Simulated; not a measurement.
**SiO2: a O vacancy**

Aim: put a O vacancy into a supercell of SiO2 (P4_12_12 host), relax it, and see where its spin, its levels and any extra charge sit.

Program: an electronic-structure code. Level of theory: DFT PBE, scalar-relativistic, plane waves, PAW. These are calculated values, not measurements.

### 1 The structure to begin with

It takes space group P4_12_12 (No. 92, tetragonal). The conventional cell has a = 4.982 Å, b = 4.982 Å, c = 6.963 Å, α = 90.00°, β = 90.00°, γ = 90.00°. Si (site symmetry 2) has 4 O at 1.60 to 1.61 Å in its first shell of neighbours. O (site symmetry 1) is surrounded by 2 Si at 1.60 to 1.61 Å.

As a file:

```
Si O
1.0
    -4.98200    4.98200    6.96300
     4.98200   -4.98200    6.96300
     4.98200    4.98200   -6.96300
Si O
16 32
Direct
  0.14949 0.14949 0.29897
  0.64948 0.64948 0.29897
  0.64948 0.14949 0.79897
  0.14949 0.64948 0.79897
  0.02448 0.22551 0.00000
  0.52448 0.72552 0.00000
  0.52448 0.22551 0.50000
  0.02448 0.72552 0.50000
  0.60052 0.10051 0.20103
  0.10051 0.60052 0.20103
  0.10051 0.10051 0.70103
  0.60052 0.60052 0.70103
  0.47552 0.27448 0.00000
  0.97552 0.77448 0.00000
  0.97552 0.27448 0.50000
  0.47552 0.77448 0.50000
  0.14080 0.20901 0.17168
  0.64080 0.70901 0.17168
  0.64080 0.20901 0.67168
  0.14080 0.70901 0.67168
  0.08401 0.41233 0.06821
  0.58401 0.91233 0.06821
  0.58401 0.41233 0.56821
  0.08401 0.91233 0.56821
  0.78733 0.21912 0.32832
  0.28733 0.71912 0.32832
  0.28733 0.21912 0.82832
  0.78733 0.71912 0.82832
  0.09412 0.26580 0.43179
  0.59412 0.76580 0.43179
  0.59412 0.26580 0.93179
  0.09412 0.76580 0.93179
  0.48420 0.15588 0.06821
  0.98420 0.65588 0.06821
  0.98420 0.15588 0.56821
  0.48420 0.65588 0.56821
  0.54099 0.10920 0.32832
  0.04099 0.60920 0.32832
  0.04099 0.10920 0.82832
  0.54099 0.60920 0.82832
  0.33767 0.16599 0.43179
  0.83767 0.66599 0.43179
  0.83767 0.16599 0.93179
  0.33767 0.66599 0.93179
  0.53088 0.46267 0.17168
  0.03088 0.96267 0.17168
  0.03088 0.46267 0.67168
  0.53088 0.96267 0.67168
```

The runs take a perfect supercell of 48 atoms; the defect goes to fractional position (0.141, 0.209, 0.172).

### 2 The perfect supercell

Contents of input.yaml:

```yaml
crystal:
  lattice:
    - [-4.982, 4.982, 6.963]
    - [4.982, -4.982, 6.963]
    - [4.982, 4.982, -6.963]
  atoms:
    - { symbol: Si, position: [0.149485, 0.149485, 0.29897] }
    - { symbol: Si, position: [0.649485, 0.649485, 0.29897] }
    - { symbol: Si, position: [0.649485, 0.149485, 0.79897] }
    - { symbol: Si, position: [0.149485, 0.649485, 0.79897] }
    - { symbol: Si, position: [0.024485, 0.225515, 0.0] }
    - { symbol: Si, position: [0.524485, 0.725515, 0.0] }
    - { symbol: Si, position: [0.524485, 0.225515, 0.5] }
    - { symbol: Si, position: [0.024485, 0.725515, 0.5] }
    - { symbol: Si, position: [0.600515, 0.100515, 0.20103] }
    - { symbol: Si, position: [0.100515, 0.600515, 0.20103] }
    - { symbol: Si, position: [0.100515, 0.100515, 0.70103] }
    - { symbol: Si, position: [0.600515, 0.600515, 0.70103] }
    - { symbol: Si, position: [0.475515, 0.274485, 0.0] }
    - { symbol: Si, position: [0.975515, 0.774485, 0.0] }
    - { symbol: Si, position: [0.975515, 0.274485, 0.5] }
    - { symbol: Si, position: [0.475515, 0.774485, 0.5] }
    - { symbol: O, position: [0.1408, 0.20901, 0.17168] }
    - { symbol: O, position: [0.6408, 0.70901, 0.17168] }
    - { symbol: O, position: [0.6408, 0.20901, 0.67168] }
    - { symbol: O, position: [0.1408, 0.70901, 0.67168] }
    - { symbol: O, position: [0.08401, 0.41233, 0.06821] }
    - { symbol: O, position: [0.58401, 0.91233, 0.06821] }
    - { symbol: O, position: [0.58401, 0.41233, 0.56821] }
    - { symbol: O, position: [0.08401, 0.91233, 0.56821] }
    - { symbol: O, position: [0.78733, 0.21912, 0.32832] }
    - { symbol: O, position: [0.28733, 0.71912, 0.32832] }
    - { symbol: O, position: [0.28733, 0.21912, 0.82832] }
    - { symbol: O, position: [0.78733, 0.71912, 0.82832] }
    - { symbol: O, position: [0.09412, 0.2658, 0.43179] }
    - { symbol: O, position: [0.59412, 0.7658, 0.43179] }
    - { symbol: O, position: [0.59412, 0.2658, 0.93179] }
    - { symbol: O, position: [0.09412, 0.7658, 0.93179] }
    - { symbol: O, position: [0.4842, 0.15588, 0.06821] }
    - { symbol: O, position: [0.9842, 0.65588, 0.06821] }
    - { symbol: O, position: [0.9842, 0.15588, 0.56821] }
    - { symbol: O, position: [0.4842, 0.65588, 0.56821] }
    - { symbol: O, position: [0.54099, 0.1092, 0.32832] }
    - { symbol: O, position: [0.04099, 0.6092, 0.32832] }
    - { symbol: O, position: [0.04099, 0.1092, 0.82832] }
    - { symbol: O, position: [0.54099, 0.6092, 0.82832] }
    - { symbol: O, position: [0.33767, 0.16599, 0.43179] }
    - { symbol: O, position: [0.83767, 0.66599, 0.43179] }
    - { symbol: O, position: [0.83767, 0.16599, 0.93179] }
    - { symbol: O, position: [0.33767, 0.66599, 0.93179] }
    - { symbol: O, position: [0.53088, 0.46267, 0.17168] }
    - { symbol: O, position: [0.03088, 0.96267, 0.17168] }
    - { symbol: O, position: [0.03088, 0.46267, 0.67168] }
    - { symbol: O, position: [0.53088, 0.96267, 0.67168] }
basis:
  ecutwfc: 420
  fft_grid_basis: typed
kpoints:
  mp_grid: { grid: [2, 2, 2] }
hamiltonian:
  xc: pbe
  pseudopotentials: { kind: paw }
scf:
  occupations: { method: gaussian, width: 0.05 }
output:
  forces: true
  stress: false
  eigenvalues: true
  bader: false
  write_density: true
  volumetric_format: npy
```

Started as:

```sh
> dft run input.yaml --threads 4 --pin off --max-ram 10240MiB --backend cpu --events-out ev --progress --plain --runs-dir out
```

The program printed, cut to the lines that bear on the results:

```text
Warning: RAYON_NUM_THREADS=4 ignored (pool sized by the plan → 4); use --threads N
[...]
Pseudopotentials: kind: paw
Pseudopotential: Si, paw, valence charge 4, recommended cutoff 420 eV (normal), Si.paw
Pseudopotential: O, paw, valence charge 6, recommended cutoff 420 eV (normal), O.paw
Functional definition: PBE
[...]
Crystal: 48 atoms, lattice volume = 691.296 Å³
Basis set: ecut = 420 eV, 13539 PW (Γ), exchange–correlation on 144×144×144 points (8 copies of the dense FFT grid, shifted against one another)
Bands: 176, of which v1, the nominal top of the filled ones, is band 128 counted from 1 (127 counted from 0)
Symmetry: 32 space group operations
Space group: P41212 (ITA 92), of the structure as read, at distance tolerance 8.8e-5 Å
[...]
SCF iter   6: F=-28384.996529 eV  HF=-28384.996529 eV  |F-HF|=2.26e-8  |Δ(HF+E_count)|=   1.96e-6  Δρ=1.54e-6  dr2=1.29e-8  ethr=3.91e-11  ⟨swp⟩=9.8  Hψ=2735  notcnv=0
[...]
SCF converged after 6 iterations
Free energy (F): -28384.996529 eV
[...]
E sigma→0 (E₀):  -28384.996529 eV
Fermi energy:    4.228281 eV
[...]
--- Forces (eV/Å), atoms counted from 1 ---
  atom   1  Si     0.09944008     0.09944008    -0.00000000
  atom   2  Si     0.09944008     0.09944008    -0.00000000
  atom   3  Si     0.09944008     0.09944008    -0.00000000
  atom   4  Si     0.09944008     0.09944008    -0.00000000
  atom   5  Si    -0.09944008     0.09944008     0.00000000
  atom   6  Si    -0.09944008     0.09944008     0.00000000
  atom   7  Si    -0.09944008     0.09944008     0.00000000
  atom   8  Si    -0.09944008     0.09944008     0.00000000
[...]
--- Band table (eV) ---
[...]
```

Run time: 8.2 s. Hardware: 4 threads of Intel Xeon Platinum 8259CL at 2.50GHz (Skylake/Cascade Lake), shared host; peak memory 2.4 GiB.

### 3 Relaxing the defect cell

Atoms within 3.2 Å of the site are nudged at random by about 0.03 Å, and the nearest get small starting moments, so that symmetry and spin can break.

Edit input.yaml of step 2 so:

```diff
@@ -6,3 +6,3 @@
   atoms:
-    - { symbol: Si, position: [0.149485, 0.149485, 0.29897] }
+    - { symbol: Si, position: [0.1473432267, 0.1490280376, 0.2999262182], spin: 0.5 }
     - { symbol: Si, position: [0.649485, 0.649485, 0.29897] }
@@ -10,3 +10,3 @@
     - { symbol: Si, position: [0.149485, 0.649485, 0.79897] }
-    - { symbol: Si, position: [0.024485, 0.225515, 0.0] }
+    - { symbol: Si, position: [0.021448468, 0.2265878438, -0.0048262086], spin: 0.5 }
     - { symbol: Si, position: [0.524485, 0.725515, 0.0] }
@@ -22,3 +22,2 @@
     - { symbol: Si, position: [0.475515, 0.774485, 0.5] }
-    - { symbol: O, position: [0.1408, 0.20901, 0.17168] }
     - { symbol: O, position: [0.6408, 0.70901, 0.17168] }
@@ -26,3 +25,3 @@
     - { symbol: O, position: [0.1408, 0.70901, 0.67168] }
-    - { symbol: O, position: [0.08401, 0.41233, 0.06821] }
+    - { symbol: O, position: [0.0863531183, 0.413746254, 0.0655862502], spin: 0.5 }
     - { symbol: O, position: [0.58401, 0.91233, 0.06821] }
@@ -34,3 +33,3 @@
     - { symbol: O, position: [0.78733, 0.71912, 0.82832] }
-    - { symbol: O, position: [0.09412, 0.2658, 0.43179] }
+    - { symbol: O, position: [0.097570666, 0.2643242554, 0.4356475484], spin: 0.5 }
     - { symbol: O, position: [0.59412, 0.7658, 0.43179] }
@@ -44,12 +43,14 @@
     - { symbol: O, position: [0.04099, 0.6092, 0.32832] }
-    - { symbol: O, position: [0.04099, 0.1092, 0.82832] }
+    - { symbol: O, position: [0.0426135878, 0.1117835291, 0.8325659018], spin: 0.5 }
     - { symbol: O, position: [0.54099, 0.6092, 0.82832] }
-    - { symbol: O, position: [0.33767, 0.16599, 0.43179] }
+    - { symbol: O, position: [0.3468121716, 0.1645175911, 0.4368377079], spin: 0.5 }
     - { symbol: O, position: [0.83767, 0.66599, 0.43179] }
-    - { symbol: O, position: [0.83767, 0.16599, 0.93179] }
+    - { symbol: O, position: [0.8334776649, 0.1659752554, 0.9257289634], spin: 0.5 }
     - { symbol: O, position: [0.33767, 0.66599, 0.93179] }
     - { symbol: O, position: [0.53088, 0.46267, 0.17168] }
-    - { symbol: O, position: [0.03088, 0.96267, 0.17168] }
+    - { symbol: O, position: [0.0366586808, 0.9567560474, 0.1709121227], spin: 0.5 }
     - { symbol: O, position: [0.03088, 0.46267, 0.67168] }
     - { symbol: O, position: [0.53088, 0.96267, 0.67168] }
+magnetization:
+  spin_polarized: true
 basis:
@@ -67,5 +68,10 @@
   stress: false
-  eigenvalues: true
+  eigenvalues: false
   bader: false
-  write_density: true
+  write_density: false
   volumetric_format: npy
+  populations: true
+relax:
+  adjacent_minimum: "off"
+  max_steps: 30
+  f_tol: 0.05
```

Started as:

```sh
> dft run input.yaml --threads 4 --pin off --max-ram 10240MiB --backend cpu --events-out ev --progress --plain --runs-dir out
```

The program printed:

```text
settings of this run that can trade accuracy for cost: output.eigenvalues: false. Do not mix this run's numbers with those of runs without the same settings; the input reference describes each key
Warning: RAYON_NUM_THREADS=4 ignored (pool sized by the plan → 4); use --threads N
Engine: dft, x86_64-unknown-linux-gnu
Pseudopotentials: kind: paw
Pseudopotential: Si, paw, valence charge 4, recommended cutoff 420 eV (normal), Si.paw
Pseudopotential: O, paw, valence charge 6, recommended cutoff 420 eV (normal), O.paw
Functional definition: PBE
  parameter kappa = 0.804
  parameter beta = 0.06672455060314922
  exchange = pbe_x(kappa = kappa, mu = beta*pi^2/3)
  correlation = pbe_c(beta = beta)
Crystal: 47 atoms, lattice volume = 691.296 Å³
Basis set: ecut = 420 eV, 13539 PW (Γ), exchange–correlation on 144×144×144 points (8 copies of the dense FFT grid, shifted against one another)
Bands: 174, of which v1, the nominal top of the filled ones, is band 125 counted from 1 (124 counted from 0)
Symmetry: 1 space group operations
Space group: P1 (ITA 1), of the structure as read, at distance tolerance 8.8e-5 Å
Magnetic group: BNS 1.1 (UNI 1), of the structure as read, at distance tolerance 8.8e-5 Å
k-points: 8
Non-local potential: Si, projectors of the file, l = 0: 2, l = 1: 2, l = 2: 2
Non-local potential: O, projectors of the file, l = 0: 2, l = 1: 2, l = 2: 1
PAW form: soft (Blöchl's): semilocal exchange-correlation on the pseudo side does not see the compensation charge
PAW one-centre angular grid: Si, 110 points (default); XC on 64 Gauss nodes
PAW one-centre angular grid: O, 110 points (default); XC on 64 Gauss nodes
Initial density: superposition of atomic densities (chi_scale 0.1, normalization cell, long waves kept (reshape's long-wave potential 0.18 eV rms))
Starting moments: Σ|m| = 4 μB on 8 of 47 sites
Initial wavefunctions: pseudopotential atomic-orbital guess
Functional: x = pbe(κ = 0.804, μ = 0.2195149727645171), c = pbe(β = 0.06672455060314922)
SCF iter   1: F=—  HF=-27840.812553 eV  |F-HF|=—  |Δ(HF+E_count)|=         —  Δρ=6.79e-2 (↑5.78e-2 ↓6.79e-2)  dr2=9.54e1  dr2_m=1.29e0  M=0.000 μB ∫|m|=0.420 μB  β_m=0.30  ethr=3.10e-3  ⟨swp⟩=6.0  Hψ=12426  notcnv=0  defer=228
preconditioner: auto → Resta (q_TF=auto, 2.303 Å⁻¹)  ε∞=2.5  [insulator: Δε(μ)=3.089 eV  Ē_g=18.018 eV  σ=0.050 eV  W_gap=1.00  n_scr=136 (ndim 8)  ℏωp=22.3 eV  f_vac=0.115  D(μ)=0.00/eV (n_scr^D=0)  ε∞_Penn≈2.5]
spin=Collinear: Resta preconditioning applied to the charge; magnetization (m = ρ↑ − ρ↓) channel mixes plain (no charge-response kernel on spin).
SCF iter   2: F=—  HF=-27817.347957 eV  |F-HF|=—  |Δ(HF+E_count)|=    2.35e1  Δρ=3.16e-2 (↑2.63e-2 ↓3.16e-2)  dr2=1.95e1  dr2_m=6.63e-1  M=0.000 μB ∫|m|=0.331 μB  β_m=0.30  ethr=3.10e-3  ⟨swp⟩=3.0  Hψ=5420  notcnv=0  defer=682
SCF iter   3: F=—  HF=-27813.193281 eV  |F-HF|=—  |Δ(HF+E_count)|=    4.15e0  Δρ=1.70e-2 (↑1.70e-2 ↓1.58e-2)  dr2=2.72e0  dr2_m=3.48e-1  M=0.000 μB ∫|m|=0.263 μB  β_m=0.30  ethr=3.10e-3  ⟨swp⟩=2.5  Hψ=5080  notcnv=0  defer=697
SCF iter   4: F=—  HF=-27813.183351 eV  |F-HF|=—  |Δ(HF+E_count)|=   9.93e-3  Δρ=6.00e-3 (↑5.05e-3 ↓6.00e-3)  dr2=7.89e-2  dr2_m=1.80e-1  M=0.000 μB ∫|m|=0.205 μB  β_m=0.30  ethr=1.09e-3  ⟨swp⟩=3.7  Hψ=4191  notcnv=0  defer=697
SCF iter   5: F=—  HF=-27813.246554 eV  |F-HF|=—  |Δ(HF+E_count)|=   6.32e-2  Δρ=4.13e-3 (↑4.02e-3 ↓4.13e-3)  dr2=2.72e-2  dr2_m=9.63e-2  M=0.000 μB ∫|m|=0.159 μB  β_m=0.30  ethr=3.16e-5  ⟨swp⟩=3.1  Hψ=4696  notcnv=0  defer=692
SCF iter   6: F=—  HF=-27813.296741 eV  |F-HF|=—  |Δ(HF+E_count)|=   5.02e-2  Δρ=2.97e-3 (↑2.97e-3 ↓2.78e-3)  dr2=2.17e-3  dr2_m=5.17e-2  M=0.000 μB ∫|m|=0.124 μB  β_m=0.30  ethr=1.09e-5  ⟨swp⟩=2.0  Hψ=3667  notcnv=0  defer=692
SCF iter   7: F=—  HF=-27813.309995 eV  |F-HF|=—  |Δ(HF+E_count)|=   1.33e-2  Δρ=2.12e-3 (↑2.10e-3 ↓2.12e-3)  dr2=3.80e-4  dr2_m=2.81e-2  M=0.000 μB ∫|m|=0.096 μB  β_m=0.30  ethr=8.69e-7  ⟨swp⟩=2.0  Hψ=3613  notcnv=0  defer=692
Mixer restart at iter 7: flushing history
[... 109 lines left out ...]
    - { symbol: O, position: [0.6499917776775127, 0.7158159641713298, 0.19089399449957667] }
    - { symbol: O, position: [0.5207098490061237, 0.16535270605873498, 0.6154928671721914] }
    - { symbol: O, position: [0.16158468735116152, 0.7047516434020873, 0.6678645969424009] }
    - { symbol: O, position: [0.10424506066279944, 0.41636255724851406, 0.10108688117598032] }
    - { symbol: O, position: [0.5764319565043705, 0.9025548145126819, 0.0566159876537731] }
    - { symbol: O, position: [0.6103933911571144, 0.39850052149790594, 0.5828260297212187] }
    - { symbol: O, position: [0.1099697751764302, 0.9278279543111367, 0.5917638729952066] }
    - { symbol: O, position: [0.7777231849750781, 0.2118668833940432, 0.3228279008138347] }
    - { symbol: O, position: [0.2923408339273213, 0.7302326671469583, 0.354630727682759] }
    - { symbol: O, position: [0.29532223147193337, 0.24706077760702913, 0.8564699772511777] }
    - { symbol: O, position: [0.8021842155537962, 0.7049283728076214, 0.804650708827967] }
    - { symbol: O, position: [0.07375083441486777, 0.2641632402078475, 0.39776083086960656] }
    - { symbol: O, position: [0.5993532496078426, 0.7798273047262024, 0.454396183489994] }
    - { symbol: O, position: [0.6009899578815767, 0.2675557988246807, 0.9579314686399472] }
    - { symbol: O, position: [0.12219331699917102, 0.7709882576338837, 0.9378930323283823] }
    - { symbol: O, position: [0.4690852354317939, 0.1551449503159461, 0.08018997542379672] }
    - { symbol: O, position: [0.9999523620023526, 0.6545224799027362, 0.06250665881545375] }
    - { symbol: O, position: [0.9941807405118471, 0.1571353930439512, 0.5680405491879704] }
    - { symbol: O, position: [0.48583881553553243, 0.6339232447745178, 0.5663444157104782] }
    - { symbol: O, position: [0.5424761287009048, 0.08552897311200314, 0.3322684652247734] }
    - { symbol: O, position: [0.018287744385491994, 0.6165691515066177, 0.31613683008376947] }
    - { symbol: O, position: [0.04903779648382006, 0.11291119808121641, 0.8419197675761461] }
    - { symbol: O, position: [0.583565041443784, 0.6085128774005151, 0.8552809087823234] }
    - { symbol: O, position: [0.30442784672118683, 0.19969289999584391, 0.34196442924747117] }
    - { symbol: O, position: [0.8548470812646116, 0.6955943152073484, 0.47292154545788134] }
    - { symbol: O, position: [0.8132636090226341, 0.18697112860651433, 0.8797316212944352] }
    - { symbol: O, position: [0.34543815085135987, 0.634840366165029, 0.9115125046782575] }
    - { symbol: O, position: [0.5506990199333606, 0.4732629920288623, 0.2099842830652981] }
    - { symbol: O, position: [0.023794379747315186, 0.9624400349065642, 0.14439687308149712] }
    - { symbol: O, position: [0.02724415232703914, 0.46091441287785595, 0.6604829217904405] }
    - { symbol: O, position: [0.539455060809374, 0.9537807746785132, 0.7098889675821429] }
--- Löwdin populations: 47 sites ---
  site symbol       q [e]    m [muB]
     0     Si      2.6047     0.0000
     1     Si      2.1972    -0.0000
     2     Si      2.2001     0.0000
     3     Si      2.2027    -0.0000
     4     Si      2.6077    -0.0000
     5     Si      2.1975    -0.0000
     6     Si      2.2021     0.0000
     7     Si      2.2017    -0.0000
     8     Si      2.2029    -0.0000
     9     Si      2.2010     0.0000
    10     Si      2.2078    -0.0000
    11     Si      2.2013    -0.0000
    12     Si      2.2016    -0.0000
    13     Si      2.2050     0.0000
    14     Si      2.2021    -0.0000
    15     Si      2.2029    -0.0000
    16      O      6.7912     0.0000
    17      O      6.7918     0.0000
    18      O      6.7904     0.0000
    19      O      6.7860     0.0000
    20      O      6.7901     0.0000
    21      O      6.7914     0.0000
    22      O      6.7914     0.0000
    23      O      6.7954     0.0000
    24      O      6.7940     0.0000
    25      O      6.7908     0.0000
    26      O      6.7923     0.0000
    27      O      6.7852     0.0000
    28      O      6.7900     0.0000
    29      O      6.7918    -0.0000
    30      O      6.7917     0.0000
    31      O      6.7900     0.0000
    32      O      6.7911    -0.0000
    33      O      6.7906     0.0000
    34      O      6.7884     0.0000
    35      O      6.7885     0.0000
    36      O      6.7936    -0.0000
    37      O      6.7836     0.0000
    38      O      6.7914     0.0000
    39      O      6.7909    -0.0000
    40      O      6.7901     0.0000
    41      O      6.7909    -0.0000
    42      O      6.7914     0.0000
    43      O      6.7909    -0.0000
    44      O      6.7854    -0.0000
    45      O      6.7915     0.0000
    46      O      6.7905    -0.0000
  spilling = 0.013838 (of n_electrons = 250.000000)
settings of this run that can trade accuracy for cost: output.eigenvalues: false. Do not mix this run's numbers with those of runs without the same settings; the input reference describes each key
```

It took 6.5 min on 4 threads of Intel Xeon Platinum 8259CL at 2.50GHz (Skylake/Cascade Lake), shared host; peak memory 3.5 GiB.

```tsv
step	energy from step 1 (eV)	largest force component (eV/Å)
1	0.000	3.636
2	-1.216	2.234
3	-1.793	0.789
4	-1.928	0.525
5	-1.996	0.366
6	-2.020	0.094
7	-2.019	0.343
8	-2.030	0.061
9	-2.037	0.071
10	-2.044	0.101
11	-2.048	0.086
12	-2.055	0.025
13	-2.055	0.025
14	-2.057	0.030
```

(Part 1 of 3 ends here.)
